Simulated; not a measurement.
# C2H3BClF: a spread of methods and bases, part 2 of 2

Gaussian basis; the settings change from run to run. Earlier steps stand in the parts before.

## (7) BHLYP/def2-SVP

Options: D3(BJ) with three-body dispersion, the search for lower states set to off.

The input, in.yaml:

```yaml
crystal:
  periodic: [false, false, false]
  atoms:
    - {symbol: F, position_ang: [-1.781113, -0.699583, 1.290432]}
    - {symbol: B, position_ang: [-0.726152, -0.420052, 0.576950]}
    - {symbol: C, position_ang: [0.706106, 0.062801, 0.524634]}
    - {symbol: C, position_ang: [-0.152087, -0.070047, -0.784642]}
    - {symbol: Cl, position_ang: [-0.663505, 1.397553, -1.609829]}
    - {symbol: H, position_ang: [1.576204, -0.585856, 0.553616]}
    - {symbol: H, position_ang: [0.919346, 1.069753, 0.878982]}
    - {symbol: H, position_ang: [0.213402, -0.811668, -1.485843]}
basis:
  gaussian: {orbitals: def2-SVP}
hamiltonian: {xc: {name: BHLYP}, dispersion: d3bjatm}
scf: {lower_state_search: off}
```

Command:

```
$ dft run in.yaml --threads 2 --pin off --events-out ev --progress --plain --max-ram 4352MiB
```

What it wrote, shortened:

```text
Functional definition: BHLYP
  name "BHLYP"
  cite "Becke, J. Chem. Phys. 98, 1372 (1993) doi:10.1063/1.464304"
  cite "Becke, Phys. Rev. A 38, 3098 (1988) doi:10.1103/PhysRevA.38.3098"
  cite "Lee, Yang & Parr, Phys. Rev. B 37, 785 (1988) doi:10.1103/PhysRevB.37.785"
[...]
876 factors; integrals over basis functions are off by at most 1.3e-3 eV
[...]
mean field -18027.82689389 eV, -662.5104186506 hartree, gradient 7.5e-6 eV, S^2 0.000000; 0 other end points of the search recorded, 0 dependent functions left out
reference -18027.82704416 eV, -662.5104241727 hartree; 23, 23 occupied and 66, 66 virtual orbitals, 876 factors
Total energy: -18028.04536841 eV, -662.5184474411 hartree
Checks for a lower state left out: stability, starts, cluster_reference, orbital_swaps, neighbouring_geometries, increment
```

Wall time 1 s (2 threads of Arm Neoverse V1, shared host).

## (8) BLYP/cc-pVDZ

This run has atoms shaken by 0.08 Å, a grid of angular degree 23, a point charge of 1.00 e beside it, D3(BJ) dispersion, the search for lower states set to light.

The input, in.yaml:

```yaml
crystal:
  periodic: [false, false, false]
  atoms:
    - {symbol: F, position_ang: [-1.872246, -0.781946, 1.322454]}
    - {symbol: B, position_ang: [-0.678182, -0.368999, 0.556190]}
    - {symbol: C, position_ang: [0.840319, 0.077152, 0.638892]}
    - {symbol: C, position_ang: [0.014964, -0.101752, -0.704464]}
    - {symbol: Cl, position_ang: [-0.731922, 1.369784, -1.675702]}
    - {symbol: H, position_ang: [1.450733, -0.537999, 0.654861]}
    - {symbol: H, position_ang: [0.940602, 1.163543, 0.969406]}
    - {symbol: H, position_ang: [0.190210, -0.897511, -1.481315]}
basis:
  gaussian: {orbitals: cc-pVDZ, final_grid: {core_spheres: 8, valence_spheres: 7, degree: 23}, point_charges: [{charge: 1.00, position_ang: [5.834, -0.723, 0.054]}]}
hamiltonian: {xc: {name: BLYP}, dispersion: d3bj}
scf: {lower_state_search: light}
output: {forces: true}
```

Launched as before.

What it wrote, shortened:

```text
Functional definition: BLYP
  name "BLYP"
  cite "Becke, Phys. Rev. A 38, 3098 (1988) doi:10.1103/PhysRevA.38.3098"
  cite "Lee, Yang & Parr, Phys. Rev. B 37, 785 (1988) doi:10.1103/PhysRevB.37.785"
[...]
1088 factors; their error is unknown
[...]
mean field -18034.73320938 eV, -662.7642210635 hartree, gradient 3.5e-5 eV, S^2 0.000000; 0 other end points of the search recorded, 0 dependent functions left out
[...]
reference -18034.73353345 eV, -662.7642329728 hartree; 23, 23 occupied and 66, 66 virtual orbitals, 1088 factors
Total energy: -18035.06518764 eV, -662.7764210397 hartree
Atom 0 at    -1.872246    -0.781946     1.322454 Å, force     3.353935     1.294765    -2.237509 eV/Å
Atom 1 at    -0.678182    -0.368999     0.556190 Å, force    -3.036194    -1.451673     3.827762 eV/Å
Atom 2 at     0.840319     0.077152     0.638892 Å, force   -12.533757    11.716684    -0.769752 eV/Å
Atom 3 at     0.014964    -0.101752    -0.704464 Å, force    -1.044722     0.477024    -2.872384 eV/Å
Atom 4 at    -0.731922     1.369784    -1.675702 Å, force     0.709331    -0.575712     0.670278 eV/Å
Atom 5 at     1.450733    -0.537999     0.654861 Å, force    11.692034   -10.705213     0.895346 eV/Å
Atom 6 at     0.940602     1.163543     0.969406 Å, force     0.372188    -1.237426    -0.218326 eV/Å
Atom 7 at     0.190210    -0.897511    -1.481315 Å, force     0.466587     0.466336     0.709305 eV/Å
Dipole moment:     0.204863    -0.153304     0.030037 e Å
```

Wall time 0.9 s (2 threads of Arm Neoverse V1, shared host).

Largest force 17.175 eV/Å, dipole 1.24 D.

## (9) PBE-QIDH/def2-mTZVPP

Set apart from the defaults: multiplicity 3.

The input, in.yaml:

```yaml
crystal:
  periodic: [false, false, false]
  atoms:
    - {symbol: F, position_ang: [-1.781113, -0.699583, 1.290432]}
    - {symbol: B, position_ang: [-0.726152, -0.420052, 0.576950]}
    - {symbol: C, position_ang: [0.706106, 0.062801, 0.524634]}
    - {symbol: C, position_ang: [-0.152087, -0.070047, -0.784642]}
    - {symbol: Cl, position_ang: [-0.663505, 1.397553, -1.609829]}
    - {symbol: H, position_ang: [1.576204, -0.585856, 0.553616]}
    - {symbol: H, position_ang: [0.919346, 1.069753, 0.878982]}
    - {symbol: H, position_ang: [0.213402, -0.811668, -1.485843]}
basis:
  gaussian: {orbitals: def2-mTZVPP}
magnetization: {spin_polarized: true, initial_magnetization: 2}
hamiltonian: {xc: {name: PBE-QIDH}}
```

The command is unchanged.

What it wrote, shortened:

```text
Functional definition: PBE-QIDH
  name "PBE-QIDH"
  cite "Brémond, Sancho-García, Pérez-Jiménez & Adamo, J. Chem. Phys. 141, 031101 (2014) doi:10.1063/1.4890314"
  cite "Perdew, Burke & Ernzerhof, Phys. Rev. Lett. 77, 3865 (1996) doi:10.1103/PhysRevLett.77.3865"
[...]
1121 factors; integrals over basis functions are off by at most 9.8e-4 eV
[...]
mean field -18014.79030892 eV, -662.0313329892 hartree, gradient 3.4e-6 eV, S^2 2.013476; 2 other end points of the search recorded, 0 dependent functions left out
9 core orbitals not correlated: weight in the atoms' cores, before any rotation towards them, 1.000 or more for the frozen orbitals, at most 0.000 for the correlated occupied ones
reference -18014.79032104 eV, -662.0313334348 hartree; 15, 13 occupied and 99, 101 virtual orbitals, 1121 factors
second order -22.55451372 eV of doubles, -0.00000000 eV of singles
Total energy: -18022.30849228 eV, -662.3076211318 hartree
```

Run time: 8 s. Hardware: 2 threads of Arm Neoverse V1, shared host.

⟨S²⟩ 2.013.

## (10) PBE0-DH/def2-SVPD

Edit in.yaml of step 9 so:

```diff
@@ -12,4 +12,4 @@
 basis:
-  gaussian: {orbitals: def2-mTZVPP}
-magnetization: {spin_polarized: true, initial_magnetization: 2}
-hamiltonian: {xc: {name: PBE-QIDH}}
+  gaussian: {orbitals: def2-SVPD}
+hamiltonian: {xc: {name: PBE0-DH}}
+output: {forces: true}
```

Launched as before.

What it wrote, shortened:

```text
Functional definition: PBE0-DH
  name "PBE0-DH"
  cite "Brémond & Adamo, J. Chem. Phys. 135, 024106 (2011) doi:10.1063/1.3604569"
  cite "Perdew, Burke & Ernzerhof, Phys. Rev. Lett. 77, 3865 (1996) doi:10.1103/PhysRevLett.77.3865"
[...]
1306 factors; integrals over basis functions are off by at most 8.3e-4 eV
[...]
mean field -18016.92654872 eV, -662.1098383541 hartree, gradient 3.7e-6 eV, S^2 0.000000; 0 other end points of the search recorded, 0 dependent functions left out
9 core orbitals not correlated: weight in the atoms' cores, before any rotation towards them, 1.000 or more for the frozen orbitals, at most 0.000 for the correlated occupied ones
reference -18016.92657477 eV, -662.1098393112 hartree; 14, 14 occupied and 111, 111 virtual orbitals, 1306 factors
second order -23.42299750 eV of doubles, -0.00000000 eV of singles
[...]
Total energy: -18019.85444946 eV, -662.2174367214 hartree
Atom 0 at    -1.781113    -0.699583     1.290432 Å, force    -0.102665    -0.046701     0.072907 eV/Å
Atom 1 at    -0.726152    -0.420052     0.576950 Å, force    -0.033323    -0.007447     0.051351 eV/Å
Atom 2 at     0.706106     0.062801     0.524634 Å, force    -0.120494    -0.021700    -0.196659 eV/Å
Atom 3 at    -0.152087    -0.070047    -0.784642 Å, force     0.104165     0.119069     0.160581 eV/Å
Atom 4 at    -0.663505     1.397553    -1.609829 Å, force    -0.015861     0.059394    -0.033327 eV/Å
Atom 5 at     1.576204    -0.585856     0.553616 Å, force     0.114222    -0.106177     0.005317 eV/Å
Atom 6 at     0.919346     1.069753     0.878982 Å, force     0.004023     0.136696     0.048491 eV/Å
Atom 7 at     0.213402    -0.811668    -1.485843 Å, force     0.049933    -0.133134    -0.108661 eV/Å
Dipole moment:     0.324383    -0.255846     0.116783 e Å
```

Wall time 10 s (2 threads of Arm Neoverse V1, shared host); peak memory 0.49 GiB.

Largest force 0.232 eV/Å, dipole 2.06 D.

## (11) All runs side by side

| level | charge | multiplicity | geometry | functions | energy (eV) | time |
| --- | --- | --- | --- | --- | --- | --- |
| CAM-B3LYP/def2-TZVP | 0 | 1 | relaxed, point charge | 179 | -18039.408 | 3.5 s |
| BHLYP/aug-cc-pVTZ | 0 | 1 | shaken, point charge | 303 | -18038.170 | 4.8 s |
| CAM-B3LYP/x2c-TZVPPall | 0 | 1 | relaxed | 208 | -18081.543 | 27 s |
| CAM-B3LYP/6-31++G** | 0 | 1 | relaxed | 117 | -18036.649 | 3.3 s |
| PBE0-DH/cc-pVDZ | 0 | 1 | shaken | 89 | -18024.922 | 5.5 s |
| BHLYP/def2-SVP | 0 | 1 | relaxed | 89 | -18028.045 | 1 s |
| BLYP/cc-pVDZ | 0 | 1 | shaken, point charge | 89 | -18035.065 | 0.9 s |
| PBE-QIDH/def2-mTZVPP | 0 | 3 | relaxed | 123 | -18022.308 | 8 s |
| PBE0-DH/def2-SVPD | 0 | 1 | relaxed | 134 | -18019.854 | 10 s |

## (12) What came out

What follows sums up all 2 parts.

| quantity | value |
| --- | --- |
| runs | 9 |
| quickest | BLYP/cc-pVDZ, 0.9 s |
| slowest | CAM-B3LYP/x2c-TZVPPall, 27 s |
| spread of total energies, same state and geometry | 61.7 eV |
| dipole, same state and geometry | 1.91 to 2.09 D |

What this shows: CAM-B3LYP/x2c-TZVPPall took 29 times as long as BLYP/cc-pVDZ. The jobs differ in tasks and options as well as level. The totals spread over 62 eV; they can't be compared across methods or bases. Some of these runs are scalar-relativistic and others not, which shifts the totals of all-electron atoms past neon by eV; core potentials, where a basis has them, take the core out of the total altogether. At the PBE0-D4/def2-TZVP geometry and in the same state, runs without warnings or point charges leave forces up to 0.44 eV/Å (CAM-B3LYP/6-31++G**), against 10.2 eV/Å where the atoms were moved. At that geometry and state the dipole changes by 10 % between the lowest and highest value.
